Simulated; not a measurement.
# GeH₂+ (doublet): from Hartree-Fock to the top rungs at a displaced geometry (v2), cc-pVTZ

How much of the correlation energy of GeH₂+ (doublet) does each wave-function method recover here?

The runs use an electronic-structure code, Gaussian basis; cc-pVTZ, core rule «outside noble gas», up to 14 orbitals frozen.

The runs, in order: UHF; CCSD(T) on ROHF; CCSD(T) on UHF; BCCD(T) on ROHF; CISD; CCSDT(Q) on ROHF; CCSDT(Q) on UHF.

16 further runs of the same task are left out: 4 for a known fault of the program, 3 that didn't finish, 9 set aside as unsound or not needed.

## 1. What is computed

The geometry is a PBE0/def2-TZVP stationary point (not a proven minimum) with its atoms shifted at random (size 0.100 Å). No spin-orbit coupling is included. The filled d shell of Ge may be among the frozen orbitals whatever the setting's name suggests; the logs give the count.

3 atoms, charge 1, spin multiplicity 2.

Atoms are counted from 1 here; the program's logs count them from 0.

Bond lengths: Ge1–H2 1.554 Å, Ge1–H3 1.545 Å. Angles: H2–Ge1–H3 120.6°.

In the tables R marks a restricted open-shell determinant and U an unrestricted one; energies count from the table's Hartree-Fock row.

## 2. UHF

Contents of in.yaml:

```yaml
crystal:
  periodic: [false, false, false]
  atoms:
    - {symbol: Ge, position_ang: [0.003418, -0.020448, -0.000203]}
    - {symbol: H, position_ang: [-0.161457, 0.753045, -1.338471]}
    - {symbol: H, position_ang: [-0.084836, 0.720622, 1.353073]}
basis:
  gaussian: {orbitals: cc-pVTZ}
total_charge: 1
magnetization: {spin_polarized: true, initial_magnetization: 1}
hamiltonian: {xc: hf}
output: {orbitals: {seedname: orbitals}}
```

Launch:

```
> dft run in.yaml --threads 1 --pin off --events-out ev --progress --plain --max-ram 2393MiB
```

Log:

```text
Functional definition: HF
  name "HF"
  cite "Fock, Z. Phys. 61, 126 (1930) doi:10.1007/BF01340294"
  parent pbe
  exchange = exact_x
  correlation = 0
587 factors; their error is unknown
mean field evaluation 1: about -56495.6022 eV, gradient 6.7e0 eV
mean field evaluation 2: about -56496.0528 eV, gradient 2.3e0 eV
mean field evaluation 4: about -56496.1281 eV, gradient 2.6e-1 eV
mean field evaluation 8: about -56496.9697 eV, gradient 8.1e-2 eV
mean field -56496.96974301 eV, -2076.2253430341 hartree, gradient 1.7e-5 eV, S^2 0.758032; 0 other end points of the search recorded, 0 dependent functions left out
reference -56496.96974301 eV, -2076.2253430341 hartree; 17, 16 occupied and 54, 55 virtual orbitals, 587 factors
Total energy: -56496.96974301 eV, -2076.2253430341 hartree
```

It took 0.51 s on 1 thread of Arm Neoverse V2, shared host.

From the report: ⟨S²⟩ of the determinant 0.758 (pure doublet: 0.75).

## 3. CCSD(T) on ROHF

in.yaml, as its differences from that of step 2:

```diff
@@ -9,4 +9,4 @@
 total_charge: 1
-magnetization: {spin_polarized: true, initial_magnetization: 1}
-hamiltonian: {xc: hf}
-output: {orbitals: {seedname: orbitals}}
+magnetization: {spin_polarized: false, initial_magnetization: 1}
+correlation: {method: ccsd_t, electrons: outside_noble_gas}
+output: {forces: true}
```

Launched as before.

Log, shortened:

```text
Functional definition: HF
  name "HF"
  cite "Fock, Z. Phys. 61, 126 (1930) doi:10.1007/BF01340294"
  parent pbe
[...]
433 factors; integrals over basis functions are off by at most 6.8e-4 eV
[...]
mean field -56496.90570482 eV, -2076.2229896742 hartree, gradient 2.7e-6 eV, S^2 0.750000; 1 other end points of the search recorded, 0 dependent functions left out
determinant -56496.90570482 eV, -2076.2229896742 hartree, with singles and doubles -56499.54452622 eV, -2076.3199645717 hartree
determinant -56494.63237182 eV, -2076.1394462273 hartree, with singles and doubles -56497.62761414 eV, -2076.2495193523 hartree
14 core orbitals not correlated: weight in the atoms' cores, before any rotation towards them, 1.000 or more for the frozen orbitals, at most 0.000 for the correlated occupied ones
reference -56496.90570482 eV, -2076.2229896742 hartree; 3, 2 occupied and 54, 55 virtual orbitals, 433 factors
second order -2.00250713 eV of doubles, -0.03102274 eV of singles
cycle   1  -2.55606478 eV  change   -1.8e-1 eV  update   1.7e-2
[...]
cycle  10  -2.56628617 eV  change    1.4e-7 eV  update   9.1e-7
perturbative correction -0.05238160 eV, -0.0019249882 hartree
[...]
Total energy: -56499.52437259 eV, -2076.3192239396 hartree
Atom 0 at     0.003418    -0.020448    -0.000203 Å, force    -0.001242    -0.013180    -0.130381 eV/Å
Atom 1 at    -0.161457     0.753045    -1.338471 Å, force     0.005903    -0.029696     0.035252 eV/Å
Atom 2 at    -0.084836     0.720622     1.353073 Å, force    -0.004661     0.042876     0.095129 eV/Å
Dipole moment:    -0.009289     0.055653     0.001023 e Å
```

Wall time 4.7 s (1 thread of Arm Neoverse V2, shared host).

From the report: correlation -2.6187 eV; T1 0.021; largest double amplitude 0.05.

## 4. CCSD(T) on UHF

in.yaml, as its differences from that of step 3:

```diff
@@ -9,3 +9,3 @@
 total_charge: 1
-magnetization: {spin_polarized: false, initial_magnetization: 1}
+magnetization: {spin_polarized: true, initial_magnetization: 1}
 correlation: {method: ccsd_t, electrons: outside_noble_gas}
```

Same command.

Log, shortened:

```text
Functional definition: HF
  name "HF"
  cite "Fock, Z. Phys. 61, 126 (1930) doi:10.1007/BF01340294"
  parent pbe
[...]
433 factors; integrals over basis functions are off by at most 6.8e-4 eV
[...]
mean field -56496.97040426 eV, -2076.2253673346 hartree, gradient 3.0e-6 eV, S^2 0.758032; 1 other end points of the search recorded, 0 dependent functions left out
determinant -56496.97040426 eV, -2076.2253673346 hartree, with singles and doubles -56499.55270285 eV, -2076.3202650575 hartree
determinant -56494.80237630 eV, -2076.1456937767 hartree, with singles and doubles -56497.61747044 eV, -2076.2491465781 hartree
14 core orbitals not correlated: weight in the atoms' cores, before any rotation towards them, 1.000 or more for the frozen orbitals, at most 0.000 for the correlated occupied ones
reference -56496.97040426 eV, -2076.2253673346 hartree; 3, 2 occupied and 54, 55 virtual orbitals, 433 factors
second order -1.97884876 eV of doubles, -0.00000000 eV of singles
cycle   1  -2.49980498 eV  change   -1.9e-1 eV  update   1.7e-2
[...]
cycle  10  -2.50949795 eV  change   -1.6e-7 eV  update   8.5e-7
perturbative correction -0.05073161 eV, -0.0018643521 hartree
[...]
Total energy: -56499.53063382 eV, -2076.3194540354 hartree
Atom 0 at     0.003418    -0.020448    -0.000203 Å, force    -0.001373    -0.012400    -0.130391 eV/Å
Atom 1 at    -0.161457     0.753045    -1.338471 Å, force     0.006046    -0.030123     0.037944 eV/Å
Atom 2 at    -0.084836     0.720622     1.353073 Å, force    -0.004673     0.042523     0.092447 eV/Å
Dipole moment:    -0.009176     0.054975     0.001014 e Å
```

Wall time 5 s (1 thread of Arm Neoverse V2, shared host).

From the report: ⟨S²⟩ of the determinant 0.758 (pure doublet: 0.75); correlation -2.5602 eV; T1 0.014; largest double amplitude 0.05.

## 5. BCCD(T) on ROHF

in.yaml, as its differences from that of step 4:

```diff
@@ -9,4 +9,3 @@
 total_charge: 1
-magnetization: {spin_polarized: true, initial_magnetization: 1}
-correlation: {method: ccsd_t, electrons: outside_noble_gas}
-output: {forces: true}
+magnetization: {spin_polarized: false, initial_magnetization: 1}
+correlation: {method: bccd_t, electrons: outside_noble_gas}
```

Same command.

Log, shortened:

```text
Functional definition: HF
  name "HF"
  cite "Fock, Z. Phys. 61, 126 (1930) doi:10.1007/BF01340294"
  parent pbe
[...]
433 factors; integrals over basis functions are off by at most 6.8e-4 eV
[...]
mean field -56496.90570482 eV, -2076.2229896742 hartree, gradient 2.7e-6 eV, S^2 0.750000; 1 other end points of the search recorded, 0 dependent functions left out
determinant -56496.90570482 eV, -2076.2229896742 hartree, with singles and doubles -56499.54452622 eV, -2076.3199645717 hartree
determinant -56494.63237182 eV, -2076.1394462273 hartree, with singles and doubles -56497.62761414 eV, -2076.2495193523 hartree
14 core orbitals not correlated: weight in the atoms' cores, before any rotation towards them, 1.000 or more for the frozen orbitals, at most 0.000 for the correlated occupied ones
reference -56496.90570482 eV, -2076.2229896742 hartree; 3, 2 occupied and 54, 55 virtual orbitals, 433 factors
second order -2.00250713 eV of doubles, -0.03102274 eV of singles
cycle   1  -2.55905730 eV  change   -1.9e-1 eV  update   1.7e-2
[...]
cycle   9  -2.56611704 eV  change    1.7e-6 eV  update   3.5e-6
perturbative correction -0.05286557 eV, -0.0019427739 hartree
Total energy: -56499.52468743 eV, -2076.3192355098 hartree
```

Run time: 2 s. Hardware: 1 thread of Arm Neoverse V2, shared host.

From the report: correlation -2.6190 eV; largest double amplitude 0.05.

## 6. CISD

in.yaml, as its differences from that of step 5:

```diff
@@ -10,2 +10,2 @@
 magnetization: {spin_polarized: false, initial_magnetization: 1}
-correlation: {method: bccd_t, electrons: outside_noble_gas}
+correlation: {active_space: {ras: {orbitals: [2, 1, 54], electrons: 5, max_holes: 2, max_particles: 2}, fixed_orbitals: true}}
```

The command is unchanged.

Log:

```text
Functional definition: HF
  name "HF"
  cite "Fock, Z. Phys. 61, 126 (1930) doi:10.1007/BF01340294"
  parent pbe
  exchange = exact_x
  correlation = 0
433 factors; integrals over basis functions are off by at most 6.8e-4 eV
mean field evaluation 1: about -56496.4357 eV, gradient 7.9e0 eV
mean field evaluation 2: about -56496.4356 eV, gradient 7.9e0 eV
mean field evaluation 4: about -56496.8978 eV, gradient 7.7e-1 eV
mean field evaluation 8: about -56496.9057 eV, gradient 4.0e-4 eV
mean field -56496.90570482 eV, -2076.2229896742 hartree, gradient 2.7e-6 eV, S^2 0.750000; 0 other end points of the search recorded, 0 dependent functions left out
reference -56496.90570482 eV, -2076.2229896742 hartree; 17, 16 occupied and 54, 55 virtual orbitals, 433 factors
state -56499.41574695 eV, -2076.3152320208 hartree
Total energy: -56499.41574695 eV, -2076.3152320208 hartree
```

It took 1.3 s on 1 thread of Arm Neoverse V2, shared host.

From the report: 18,039 determinants.

## 7. CCSDT(Q) on ROHF

in.yaml, as its differences from that of step 6:

```diff
@@ -10,2 +10,2 @@
 magnetization: {spin_polarized: false, initial_magnetization: 1}
-correlation: {active_space: {ras: {orbitals: [2, 1, 54], electrons: 5, max_holes: 2, max_particles: 2}, fixed_orbitals: true}}
+correlation: {method: ccsdt_q, electrons: outside_noble_gas}
```

Launched as before.

Log, shortened:

```text
Functional definition: HF
  name "HF"
  cite "Fock, Z. Phys. 61, 126 (1930) doi:10.1007/BF01340294"
  parent pbe
[...]
798 factors; integrals over basis functions are off by at most 1.4e-7 eV
[...]
mean field -56496.90571980 eV, -2076.2229902247 hartree, gradient 2.5e-6 eV, S^2 0.750000; 1 other end points of the search recorded, 0 dependent functions left out
determinant -56496.90571980 eV, -2076.2229902247 hartree, with singles and doubles -56499.54455508 eV, -2076.3199656323 hartree
determinant -56494.63238671 eV, -2076.1394467745 hartree, with singles and doubles -56497.62764208 eV, -2076.2495203790 hartree
14 core orbitals not correlated: weight in the atoms' cores, before any rotation towards them, 1.000 or more for the frozen orbitals, at most 0.000 for the correlated occupied ones
reference -56496.90571980 eV, -2076.2229902247 hartree; 3, 2 occupied and 54, 55 virtual orbitals, 798 factors
second order -2.00252304 eV of doubles, -0.03102278 eV of singles
cycle   1  -2.39323813 eV  change   -3.6e-1 eV  update   5.2e-2
[...]
cycle  14  -2.63325283 eV  change    3.5e-7 eV  update   2.8e-7
perturbative correction -0.00079220 eV, -0.0000291129 hartree
Total energy: -56499.53976483 eV, -2076.3197895941 hartree
```

Run time: 20 s. Hardware: 1 thread of Arm Neoverse V2, shared host; peak memory 0.38 GiB.

From the report: correlation -2.6340 eV; T1 0.022; largest double amplitude 0.06.

## 8. CCSDT(Q) on UHF

in.yaml, as its differences from that of step 7:

```diff
@@ -9,3 +9,3 @@
 total_charge: 1
-magnetization: {spin_polarized: false, initial_magnetization: 1}
+magnetization: {spin_polarized: true, initial_magnetization: 1}
 correlation: {method: ccsdt_q, electrons: outside_noble_gas}
```

Same command.

Log, shortened:

```text
Functional definition: HF
  name "HF"
  cite "Fock, Z. Phys. 61, 126 (1930) doi:10.1007/BF01340294"
  parent pbe
[...]
798 factors; integrals over basis functions are off by at most 1.4e-7 eV
[...]
mean field -56496.97041937 eV, -2076.2253678899 hartree, gradient 3.0e-6 eV, S^2 0.758032; 1 other end points of the search recorded, 0 dependent functions left out
determinant -56496.97041937 eV, -2076.2253678899 hartree, with singles and doubles -56499.55273190 eV, -2076.3202661250 hartree
determinant -56494.80239165 eV, -2076.1456943407 hartree, with singles and doubles -56497.61750173 eV, -2076.2491477280 hartree
14 core orbitals not correlated: weight in the atoms' cores, before any rotation towards them, 1.000 or more for the frozen orbitals, at most 0.000 for the correlated occupied ones
reference -56496.97041937 eV, -2076.2253678899 hartree; 3, 2 occupied and 54, 55 virtual orbitals, 798 factors
second order -1.97886427 eV of doubles, -0.00000000 eV of singles
cycle   1  -2.33606584 eV  change   -3.6e-1 eV  update   5.2e-2
[...]
cycle  14  -2.57482341 eV  change    2.2e-7 eV  update   1.9e-7
perturbative correction -0.00081210 eV, -0.0000298441 hartree
Total energy: -56499.54605488 eV, -2076.3200207492 hartree
```

Wall time 19 s (1 thread of Arm Neoverse V2, shared host); peak memory 0.36 GiB.

From the report: ⟨S²⟩ of the determinant 0.758 (pure doublet: 0.75); correlation -2.5756 eV; T1 0.015; largest double amplitude 0.06.

## 9. The ladder

The yardstick is UCCSDT(Q), where the cluster series has nearly closed. Rows without a time come out of other runs: HF, MP2 and CCSD of CCSD(T), CCSDT of CCSDT(Q). The times of RCCSD(T), UCCSD(T) include forces.

Differences are taken before rounding.

| method | energy from the lowest RHF (kJ/mol) | from UCCSDT(Q) (kJ/mol) | time |
| --- | --- | --- | --- |
| RHF | 0.0 | +254.8 |  |
| UHF | -6.2 | +248.5 |  |
| RMP2 | -196.2 | +58.5 |  |
| UMP2 | -197.2 | +57.6 |  |
| CISD | -242.2 | +12.6 | 1.3 s |
| RCCSD | -247.6 | +7.1 |  |
| UCCSD | -248.4 | +6.4 |  |
| RCCSD(T) | -252.7 | +2.1 | 4.7 s |
| UCCSD(T) | -253.3 | +1.5 | 5 s |
| BCCD(T) | -252.7 | +2.1 | 2 s |
| RCCSDT | -254.1 | +0.7 |  |
| UCCSDT | -254.7 | +0.1 |  |
| RCCSDT(Q) | -254.1 | +0.6 | 20 s |
| UCCSDT(Q) | -254.8 | 0 | 19 s |

Among the levels timed on like hardware and quicker than the yardstick, those that no quicker one beats, quickest first: CISD (1.3 s, +12.6 kJ/mol); BCCD(T) (2 s, +2.1 kJ/mol); UCCSD(T) (5 s, +1.5 kJ/mol).

## 10. Outcome

```
                         quantity                                                   value
   UCCSDT(Q) below the RHF energy                                              -2.6404 eV
              RMP2 from UCCSDT(Q)                                            +58.5 kJ/mol
              UMP2 from UCCSDT(Q)                                            +57.6 kJ/mol
             RCCSD from UCCSDT(Q)                                             +7.1 kJ/mol
          RCCSD(T) from UCCSDT(Q)                                             +2.1 kJ/mol
          UCCSD(T) from UCCSDT(Q)                                             +1.5 kJ/mol
         RCCSDT(Q) from UCCSDT(Q)                                             +0.6 kJ/mol
levels within 1 kcal/mol (43 meV)  RCCSD(T), UCCSD(T), BCCD(T), RCCSDT, UCCSDT, RCCSDT(Q)
                    T1 diagnostic                                                   0.021
```

In words: RCCSD(T) misses by +2.1 kJ/mol, 0.8 % of the correlation energy. These misses are within one basis, not against nature; the frozen cores of restricted and unrestricted runs differ, which can shift their rows.

UCCSD(T) reaches 1.5 kJ/mol from the reference in 5 s, where UCCSDT(Q) took 19 s; the quickest level in the cost chart, CISD, takes 1.3 s and misses by 12.6 kJ/mol.
